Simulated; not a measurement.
# interstitial Ge in SiO2: molecular dynamics, part 2 of 4

Aim: see whether the interstitial stays in its void or moves on. The start is relaxed first. Runs: 300 steps of 1.5 fs under a Nosé-Hoover thermostat at 600 K; 300 steps of 1 fs under a Langevin thermostat at 840 K. The host cell (P4_12_12) has 24 atoms; the extra atom is the last.

DFT PBE+D3(BJ), plane waves, PAW, scalar-relativistic, no spin polarisation. Earlier steps stand in the parts before.

## Step 3: The log goes on: start relaxed

The COD cell was measured well above room temperature, so it is larger than a cold one.

Output, continued:

```text
preconditioner: auto → Resta (q_TF=auto, 2.351 Å⁻¹)  ε∞=2.9  [insulator: Δε(μ)=1.941 eV  Ē_g=17.020 eV  σ=0.050 eV  W_gap=1.00  n_scr=80 (ndim 8)  ℏωp=23.8 eV  f_vac=0.187  D(μ)=0.00/eV (n_scr^D=0)  ε∞_Penn≈2.9]
WARN: dispersion: an atom stands within reach of a switch of its C6 between two reference coordination numbers of its element: through that C6 alone, e_disp changes by 0.025 eV or more while the distances to its neighbours run over a stretch of 0.05 Å that contains this geometry (sites counted from 0 in the run's list of atoms or, in a supercell that it derives, in that cell's: here a list of 25) — site 24 (Ge): coordination number 3.521 (about 3.09 to 3.96 with every neighbour 0.05 Å farther or nearer), switch near 3.408 between the references 3.897 (weight 0.71) and 2.919 (weight 0.29), e_disp changing by some 0.04 eV. This is how the published method behaves, and the energy and the forces stay consistent. Where you compare this geometry's total energy with another's, compare their components.e_disp too, and, where the geometries are yours to choose, keep both on one side of the switch, which a site's coordination number tells: a relaxation that ends in reach of it can search the other side under relax.adjacent_minimum: search, except where no move that the cell, the constraints and the symmetry allow carries the atom there
relax step   8: F+E_penalty+E_count = -18485.97485381 eV  Δ(F+E_penalty+E_count) = -1.343e-1 eV  max|allowed force component| = 4.603e-1 eV/Å  Δτ_max = 0.2000 Å  (6 SCF iters, dr2 threshold 8.17e-5 eV, accepted)
preconditioner: auto → Resta (q_TF=auto, 2.351 Å⁻¹)  ε∞=3.0  [insulator: Δε(μ)=1.912 eV  Ē_g=16.982 eV  σ=0.050 eV  W_gap=1.00  n_scr=80 (ndim 8)  ℏωp=23.8 eV  f_vac=0.186  D(μ)=0.00/eV (n_scr^D=0)  ε∞_Penn≈3.0]
WARN: dispersion: an atom stands within reach of a switch of its C6 between two reference coordination numbers of its element: through that C6 alone, e_disp changes by 0.025 eV or more while the distances to its neighbours run over a stretch of 0.05 Å that contains this geometry (sites counted from 0 in the run's list of atoms or, in a supercell that it derives, in that cell's: here a list of 25) — site 24 (Ge): coordination number 3.455 (about 2.98 to 3.93 with every neighbour 0.05 Å farther or nearer), switch near 3.408 between the references 3.897 (weight 0.59) and 2.919 (weight 0.41), e_disp changing by some 0.05 eV. This is how the published method behaves, and the energy and the forces stay consistent. Where you compare this geometry's total energy with another's, compare their components.e_disp too, and, where the geometries are yours to choose, keep both on one side of the switch, which a site's coordination number tells: a relaxation that ends in reach of it can search the other side under relax.adjacent_minimum: search, except where no move that the cell, the constraints and the symmetry allow carries the atom there
relax step   9: F+E_penalty+E_count = -18485.90860862 eV  Δ(F+E_penalty+E_count) = +6.625e-2 eV  max|allowed force component| = 8.716e-1 eV/Å  Δτ_max = 0.1955 Å  (7 SCF iters, dr2 threshold 1.00e-4 eV, rejected (line search))
preconditioner: auto → Resta (q_TF=auto, 2.351 Å⁻¹)  ε∞=2.9  [insulator: Δε(μ)=1.976 eV  Ē_g=17.045 eV  σ=0.050 eV  W_gap=1.00  n_scr=80 (ndim 8)  ℏωp=23.8 eV  f_vac=0.187  D(μ)=0.00/eV (n_scr^D=0)  ε∞_Penn≈2.9]
WARN: dispersion: an atom stands within reach of a switch of its C6 between two reference coordination numbers of its element: through that C6 alone, e_disp changes by 0.025 eV or more while the distances to its neighbours run over a stretch of 0.05 Å that contains this geometry (sites counted from 0 in the run's list of atoms or, in a supercell that it derives, in that cell's: here a list of 25) — site 24 (Ge): coordination number 3.391 (about 2.94 to 3.84 with every neighbour 0.05 Å farther or nearer), switch near 3.408 between the references 2.919 (weight 0.53) and 3.897 (weight 0.47), e_disp changing by some 0.04 eV. This is how the published method behaves, and the energy and the forces stay consistent. Where you compare this geometry's total energy with another's, compare their components.e_disp too, and, where the geometries are yours to choose, keep both on one side of the switch, which a site's coordination number tells: a relaxation that ends in reach of it can search the other side under relax.adjacent_minimum: search, except where no move that the cell, the constraints and the symmetry allow carries the atom there
relax step  10: F+E_penalty+E_count = -18486.07736825 eV  Δ(F+E_penalty+E_count) = -1.025e-1 eV  max|allowed force component| = 3.250e-1 eV/Å  Δτ_max = 0.0977 Å  (9 SCF iters, accepted)
preconditioner: auto → Resta (q_TF=auto, 2.351 Å⁻¹)  ε∞=2.9  [insulator: Δε(μ)=1.945 eV  Ē_g=17.026 eV  σ=0.050 eV  W_gap=1.00  n_scr=80 (ndim 8)  ℏωp=23.8 eV  f_vac=0.188  D(μ)=0.00/eV (n_scr^D=0)  ε∞_Penn≈2.9]
WARN: dispersion: an atom stands within reach of a switch of its C6 between two reference coordination numbers of its element: through that C6 alone, e_disp changes by 0.025 eV or more while the distances to its neighbours run over a stretch of 0.05 Å that contains this geometry (sites counted from 0 in the run's list of atoms or, in a supercell that it derives, in that cell's: here a list of 25) — site 24 (Ge): coordination number 3.453 (about 3.00 to 3.91 with every neighbour 0.05 Å farther or nearer), switch near 3.408 between the references 3.897 (weight 0.59) and 2.919 (weight 0.41), e_disp changing by some 0.04 eV. This is how the published method behaves, and the energy and the forces stay consistent. Where you compare this geometry's total energy with another's, compare their components.e_disp too, and, where the geometries are yours to choose, keep both on one side of the switch, which a site's coordination number tells: a relaxation that ends in reach of it can search the other side under relax.adjacent_minimum: search, except where no move that the cell, the constraints and the symmetry allow carries the atom there
relax step  11: F+E_penalty+E_count = -18486.13377486 eV  Δ(F+E_penalty+E_count) = -5.641e-2 eV  max|allowed force component| = 1.888e-1 eV/Å  Δτ_max = 0.1000 Å  (6 SCF iters, dr2 threshold 5.26e-5 eV, accepted)
preconditioner: auto → Resta (q_TF=auto, 2.351 Å⁻¹)  ε∞=3.0  [insulator: Δε(μ)=2.104 eV  Ē_g=16.989 eV  σ=0.050 eV  W_gap=1.00  n_scr=80 (ndim 8)  ℏωp=23.8 eV  f_vac=0.189  D(μ)=0.00/eV (n_scr^D=0)  ε∞_Penn≈3.0]
WARN: dispersion: an atom stands within reach of a switch of its C6 between two reference coordination numbers of its element: through that C6 alone, e_disp changes by 0.025 eV or more while the distances to its neighbours run over a stretch of 0.05 Å that contains this geometry (sites counted from 0 in the run's list of atoms or, in a supercell that it derives, in that cell's: here a list of 25) — site 24 (Ge): coordination number 3.559 (about 3.07 to 4.05 with every neighbour 0.05 Å farther or nearer), switch near 3.408 between the references 3.897 (weight 0.76) and 2.919 (weight 0.23), e_disp changing by some 0.05 eV. This is how the published method behaves, and the energy and the forces stay consistent. Where you compare this geometry's total energy with another's, compare their components.e_disp too, and, where the geometries are yours to choose, keep both on one side of the switch, which a site's coordination number tells: a relaxation that ends in reach of it can search the other side under relax.adjacent_minimum: search, except where no move that the cell, the constraints and the symmetry allow carries the atom there
relax step  12: F+E_penalty+E_count = -18486.13730420 eV  Δ(F+E_penalty+E_count) = -3.529e-3 eV  max|allowed force component| = 3.521e-1 eV/Å  Δτ_max = 0.1500 Å  (6 SCF iters, dr2 threshold 1.20e-5 eV, accepted)
preconditioner: auto → Resta (q_TF=auto, 2.351 Å⁻¹)  ε∞=2.9  [insulator: Δε(μ)=2.027 eV  Ē_g=17.031 eV  σ=0.050 eV  W_gap=1.00  n_scr=80 (ndim 8)  ℏωp=23.8 eV  f_vac=0.189  D(μ)=0.00/eV (n_scr^D=0)  ε∞_Penn≈2.9]
WARN: dispersion: an atom stands within reach of a switch of its C6 between two reference coordination numbers of its element: through that C6 alone, e_disp changes by 0.025 eV or more while the distances to its neighbours run over a stretch of 0.05 Å that contains this geometry (sites counted from 0 in the run's list of atoms or, in a supercell that it derives, in that cell's: here a list of 25) — site 24 (Ge): coordination number 3.577 (about 3.10 to 4.05 with every neighbour 0.05 Å farther or nearer), switch near 3.408 between the references 3.897 (weight 0.79) and 2.919 (weight 0.21), e_disp changing by some 0.05 eV. This is how the published method behaves, and the energy and the forces stay consistent. Where you compare this geometry's total energy with another's, compare their components.e_disp too, and, where the geometries are yours to choose, keep both on one side of the switch, which a site's coordination number tells: a relaxation that ends in reach of it can search the other side under relax.adjacent_minimum: search, except where no move that the cell, the constraints and the symmetry allow carries the atom there
relax step  13: F+E_penalty+E_count = -18486.14812184 eV  Δ(F+E_penalty+E_count) = -1.082e-2 eV  max|allowed force component| = 2.400e-1 eV/Å  Δτ_max = 0.0629 Å  (6 SCF iters, dr2 threshold 4.19e-5 eV, accepted)
preconditioner: auto → Resta (q_TF=auto, 2.351 Å⁻¹)  ε∞=2.9  [insulator: Δε(μ)=2.113 eV  Ē_g=17.018 eV  σ=0.050 eV  W_gap=1.00  n_scr=80 (ndim 8)  ℏωp=23.8 eV  f_vac=0.189  D(μ)=0.00/eV (n_scr^D=0)  ε∞_Penn≈2.9]
WARN: dispersion: an atom stands within reach of a switch of its C6 between two reference coordination numbers of its element: through that C6 alone, e_disp changes by 0.025 eV or more while the distances to its neighbours run over a stretch of 0.05 Å that contains this geometry (sites counted from 0 in the run's list of atoms or, in a supercell that it derives, in that cell's: here a list of 25) — site 24 (Ge): coordination number 3.616 (about 3.14 to 4.09 with every neighbour 0.05 Å farther or nearer), switch near 3.408 between the references 3.897 (weight 0.84) and 2.919 (weight 0.16), e_disp changing by some 0.05 eV. This is how the published method behaves, and the energy and the forces stay consistent. Where you compare this geometry's total energy with another's, compare their components.e_disp too, and, where the geometries are yours to choose, keep both on one side of the switch, which a site's coordination number tells: a relaxation that ends in reach of it can search the other side under relax.adjacent_minimum: search, except where no move that the cell, the constraints and the symmetry allow carries the atom there
relax step  14: F+E_penalty+E_count = -18486.16002937 eV  Δ(F+E_penalty+E_count) = -1.191e-2 eV  max|allowed force component| = 6.629e-2 eV/Å  Δτ_max = 0.0271 Å  (5 SCF iters, dr2 threshold 2.68e-5 eV, accepted)
preconditioner: auto → Resta (q_TF=auto, 2.351 Å⁻¹)  ε∞=3.0  [insulator: Δε(μ)=2.109 eV  Ē_g=17.016 eV  σ=0.050 eV  W_gap=1.00  n_scr=80 (ndim 8)  ℏωp=23.8 eV  f_vac=0.189  D(μ)=0.00/eV (n_scr^D=0)  ε∞_Penn≈3.0]
WARN: dispersion: an atom stands within reach of a switch of its C6 between two reference coordination numbers of its element: through that C6 alone, e_disp changes by 0.025 eV or more while the distances to its neighbours run over a stretch of 0.05 Å that contains this geometry (sites counted from 0 in the run's list of atoms or, in a supercell that it derives, in that cell's: here a list of 25) — site 24 (Ge): coordination number 3.616 (about 3.14 to 4.09 with every neighbour 0.05 Å farther or nearer), switch near 3.408 between the references 3.897 (weight 0.84) and 2.919 (weight 0.16), e_disp changing by some 0.05 eV. This is how the published method behaves, and the energy and the forces stay consistent. Where you compare this geometry's total energy with another's, compare their components.e_disp too, and, where the geometries are yours to choose, keep both on one side of the switch, which a site's coordination number tells: a relaxation that ends in reach of it can search the other side under relax.adjacent_minimum: search, except where no move that the cell, the constraints and the symmetry allow carries the atom there
relax step  15: F+E_penalty+E_count = -18486.16003448 eV  Δ(F+E_penalty+E_count) = -5.101e-6 eV  max|allowed force component| = 6.655e-2 eV/Å  Δτ_max = 0.0000 Å  (4 SCF iters, accepted)
Free energy (F): -18486.160034 eV
Harris-Foulkes:  -18486.160034 eV  (|F-HF|=8.25e-9)
Internal energy: -18486.160034 eV  (E = F + TS)
E sigma→0 (E₀):  -18486.160034 eV
Fermi energy:    6.754702 eV
--- Per-component energies (eV) ---
  E_band       = -782.020515
  E_kinetic    = 3197.595635
  E_local      = -11185.439135  (includes V_loc(G=0)·N_el)
  E_nonlocal   = 1223.160662
  E_hartree    = 4456.423397
  E_xc         = -1679.739786
  E_vxc        = -1923.426900  (∫ρ·V_xc dr)
  E_paw        = -8719.207969  (= ΣΔE_a)
  E_vpaw       = -1006.771338  (= ΣTr[D̂ρ^β])
  E_aug_tail   = 0.013163  (compensation charges beyond the density's cutoff)
  E_ewald      = -5775.540363
[...]
  E_disp       = -3.425639  (pairwise vdW)
  E_smearing   = -0.000000  (= −TS)
  E_closure    = -0.000000  (closes the sum)
  Σ components = -18486.160034   (vs F -18486.160034, Δ=0.00e0)
--- Forces (eV/Å), atoms counted from 1 ---
  atom   1  Si    -0.00190802    -0.00783515     0.00195759
  atom   2  Si    -0.04961128    -0.00683807    -0.04377448
  atom   3  Si     0.06654485     0.00123105    -0.00263486
  atom   4  Si     0.00111620    -0.01177528    -0.05368842
  atom   5  O     -0.00627703    -0.02234251    -0.00167240
  atom   6  O     -0.04418751     0.02753194     0.02313229
  atom   7  O      0.01884222    -0.04220675     0.00886534
  atom   8  O     -0.02729693    -0.00492847     0.00339955
  atom   9  O      0.02544981     0.01038210    -0.00908517
  atom  10  O     -0.00737741     0.01080291     0.01607051
  atom  11  O      0.00184277     0.03516239     0.00485918
  atom  12  O      0.01573270    -0.00689350    -0.00365823
  atom  13  Si     0.00297796     0.02640658     0.02289819
  atom  14  Si     0.02126807    -0.01797376     0.02941430
  atom  15  Si    -0.06514864    -0.01053954    -0.01805262
  atom  16  Si    -0.03956046     0.01887558     0.01213030
  atom  17  O      0.00329716    -0.03220143     0.06103180
  atom  18  O      0.03077550     0.00499068    -0.00868566
  atom  19  O     -0.02213092     0.00065215     0.01869143
  atom  20  O      0.00070514     0.00564243    -0.00888558
  atom  21  O      0.00846883    -0.01757241    -0.01562120
  atom  22  O      0.03862831     0.01439234    -0.00529859
  atom  23  O     -0.00402441     0.00442323    -0.02807601
  atom  24  O      0.05000259    -0.00248603    -0.02957472
  atom  25  Ge    -0.01814127     0.02302581     0.02634989
  max |Σ_I F_I| component: 9.24e-5 eV/Å
--- Relaxed structure (15 steps of the walk, 14 accepted, 0 SCFs on fresh bases) ---
  F+E_penalty+E_count = -18486.16003448 eV   max|allowed force component| = 6.655e-2 eV/Å
  atoms:
    - { symbol: Si, position: [0.18871477605424086, 0.5204679881999188, 0.000946115937834483] }
    - { symbol: Si, position: [0.00623081503877769, 0.19596637153280294, 0.24999252874869074] }
    - { symbol: Si, position: [0.7959163214155713, 0.4783939008758751, 0.5084367162053386] }
    - { symbol: Si, position: [0.007279842670176784, 0.809082286802519, 0.7104831007217635] }
    - { symbol: O, position: [0.3147083193957708, 0.5995914070838118, 0.18274083040919445] }
    - { symbol: O, position: [0.9338280540106828, 0.29190839582444583, 0.45551281725902093] }
    - { symbol: O, position: [0.6632311919674696, 0.4340607490183624, 0.6929788278655544] }
    - { symbol: O, position: [0.05568615263000998, 0.6832603189711355, 0.9104838084969188] }
    - { symbol: O, position: [0.9522273603210445, 0.6315771582772494, 0.5625561537112536] }
    - { symbol: O, position: [0.6648895697886871, 0.53878043016108, 0.32449046822361327] }
    - { symbol: O, position: [0.050387003084526594, 0.3546532847902207, 0.0910177257182714] }
    - { symbol: O, position: [0.33014578941543127, 0.4301605060078103, 0.8443663191052655] }
    - { symbol: Si, position: [0.7069248817242224, -0.0020778761509173127, 0.0034640147115698044] }
    - { symbol: Si, position: [0.5160614036124822, 0.6943498524290181, 0.2375567509767141] }
    - { symbol: Si, position: [0.31235835995579525, 0.002737405063452991, 0.47758355368082445] }
    - { symbol: Si, position: [0.4897505720303512, 0.29000967947889833, 0.7515015273361025] }
    - { symbol: O, position: [0.8192630782487258, 0.06855634100431374, 0.19538104240754206] }
    - { symbol: O, position: [0.48310232866433944, 0.862877749120657, 0.39792285818741086] }
    - { symbol: O, position: [0.21849943700587526, 0.8879641020449185, 0.6537187747848516] }
    - { symbol: O, position: [0.5475523501393734, 0.14873454314263232, 0.9318913374974065] }
    - { symbol: O, position: [0.37730284546460224, 0.20619791185359335, 0.5635778893234389] }
    - { symbol: O, position: [0.18259079517557297, 0.05398808136335652, 0.2904485461768004] }
    - { symbol: O, position: [0.6104996713484435, 0.793962906816258, 0.04878414802553619] }
    - { symbol: O, position: [0.8765508638904093, 0.9811345447068119, 0.8447993617425121] }
    - { symbol: Ge, position: [0.7735934169474181, 1.0283893615817745, 0.5579118827465717] }
```

It took 41 s on 1 thread of Arm Neoverse V2, shared host; peak memory 0.38 GiB.

Step by step:

| step | energy from step 1 (eV/cell) | largest force component (eV/Å) |
| --- | --- | --- |
| 1 | 0.0000 | 4.4303 |
| 2 | -1.4261 | 3.2963 |
| 3 | -2.6246 | 1.8720 |
| 4 | -3.4680 | 0.9923 |
| 5 | -3.4737 | 0.7107 |
| 6 | -3.7032 | 0.4419 |
| 7 | -3.9024 | 0.4597 |
| 8 | -4.0366 | 0.4603 |
| 9x | -3.9704 | 0.8716 |
| 10 | -4.1392 | 0.3250 |
| 11 | -4.1956 | 0.1888 |
| 12 | -4.1991 | 0.3521 |
| 13 | -4.2099 | 0.2400 |
| 14 | -4.2218 | 0.0663 |
| 15 | -4.2218 | 0.0665 |

Step 1 is the start. Step 15 solves the same geometry again. 1 step was tried and not accepted (9; marked x where the table lists them).

The atom that moved most is Ge25, by 0.93 Å.

## Step 4: Run 1

300 steps of 1.5 fs under a Nosé-Hoover thermostat at 600 K, from the relaxed start.

Contents of input.yaml:

```yaml
crystal:
  lattice:
    - [-4.9877, -4.9877, 0.0]
    - [4.9877, -4.9877, 0.0]
    - [0.0, 0.0, 6.9697]
  atoms:
    - { symbol: Si, position: [0.18871478, 0.52046799, 0.00094612] }
    - { symbol: Si, position: [0.00623082, 0.19596637, 0.24999253] }
    - { symbol: Si, position: [0.79591632, 0.4783939, 0.50843672] }
    - { symbol: Si, position: [0.00727984, 0.80908229, 0.7104831] }
    - { symbol: O, position: [0.31470832, 0.59959141, 0.18274083] }
    - { symbol: O, position: [0.93382805, 0.2919084, 0.45551282] }
    - { symbol: O, position: [0.66323119, 0.43406075, 0.69297883] }
    - { symbol: O, position: [0.05568615, 0.68326032, 0.91048381] }
    - { symbol: O, position: [0.95222736, 0.63157716, 0.56255615] }
    - { symbol: O, position: [0.66488957, 0.53878043, 0.32449047] }
    - { symbol: O, position: [0.050387, 0.35465328, 0.09101773] }
    - { symbol: O, position: [0.33014579, 0.43016051, 0.84436632] }
    - { symbol: Si, position: [0.70692488, -0.00207788, 0.00346401] }
    - { symbol: Si, position: [0.5160614, 0.69434985, 0.23755675] }
    - { symbol: Si, position: [0.31235836, 0.00273741, 0.47758355] }
    - { symbol: Si, position: [0.48975057, 0.29000968, 0.75150153] }
    - { symbol: O, position: [0.81926308, 0.06855634, 0.19538104] }
    - { symbol: O, position: [0.48310233, 0.86287775, 0.39792286] }
    - { symbol: O, position: [0.21849944, 0.8879641, 0.65371877] }
    - { symbol: O, position: [0.54755235, 0.14873454, 0.93189134] }
    - { symbol: O, position: [0.37730285, 0.20619791, 0.56357789] }
    - { symbol: O, position: [0.1825908, 0.05398808, 0.29044855] }
    - { symbol: O, position: [0.61049967, 0.79396291, 0.04878415] }
    - { symbol: O, position: [0.87655086, 0.98113454, 0.84479936] }
    - { symbol: Ge, position: [0.77359342, 1.02838936, 0.55791188] }
basis:
  ecutwfc: 420.0
kpoints:
  mp_grid: { grid: [1, 1, 1] }
hamiltonian:
  xc: pbe
  dispersion: d3bj
  pseudopotentials: { kind: paw, paw: { folder: soft_1 } }
scf:
  occupations: { method: fermi_dirac, width: 0.05 }
  lower_state_search: "off"
md:
  timestep: 1.5
  n_steps: 300
  ensemble: nvt_nose_hoover
  temperature: 600.0
  initial_velocities: maxwell_boltzmann
  seed: 706634
  nose_hoover: { tau: 50.0, chain_length: 5 }
```

The run is started by

```sh
$ dft run input.yaml --threads 1 --pin off --max-ram 3072MiB --backend cpu --events-out ev --progress --plain --runs-dir out
```

The log of the run, shortened:

```text
Warning: md: disabling space-group detection — thermal motion breaks the input geometry's symmetry, so no spatial operation reduces the k-mesh or symmetrises the density; time reversal is kept, so that k and −k are solved as one point where they differ and the mesh holds both, and exact [...]
Warning: RAYON_NUM_THREADS=1 ignored (pool sized by the plan → 1); use --threads N
[...]
[... 5 set-up lines as earlier in the session ...]
[...]
Crystal: 25 atoms, lattice volume = 346.773 Å³
[...]
[... 1 set-up line as earlier in the session ...]
k-points: 1
[...]
SCF iter   1: F=—  HF=-18499.144293 eV  |F-HF|=—  |Δ(HF+E_count)|=         —  Δρ=1.12e-1  dr2=4.33e1  ethr=3.10e-3  ⟨swp⟩=6.0  Hψ=422  notcnv=0  defer=7
[...]
WARN: dispersion: an atom stands within reach of a switch of its C6 between two reference coordination numbers of its element: through that C6 alone, e_disp changes by 0.025 eV or more while the distances to its neighbours run over a stretch of 0.05 Å that contains this geometry (sites [...]
md step     0: t =     0.00 fs  T =   600.0 K  F+E_penalty+E_count = -18486.16003450 eV  E_kin = 1.861344 eV  conserved = -18484.29869051 eV  (12 SCF iters)
[...]
SCF iter   9: F=-18486.108657 eV  HF=-18486.108657 eV  |F-HF|=3.69e-9  |Δ(HF+E_count)|=   1.61e-8  Δρ=8.22e-7  dr2=2.60e-9  ethr=1.76e-11  ⟨swp⟩=5.0  Hψ=320  notcnv=0
```

(Continued in part 3 of 4.)
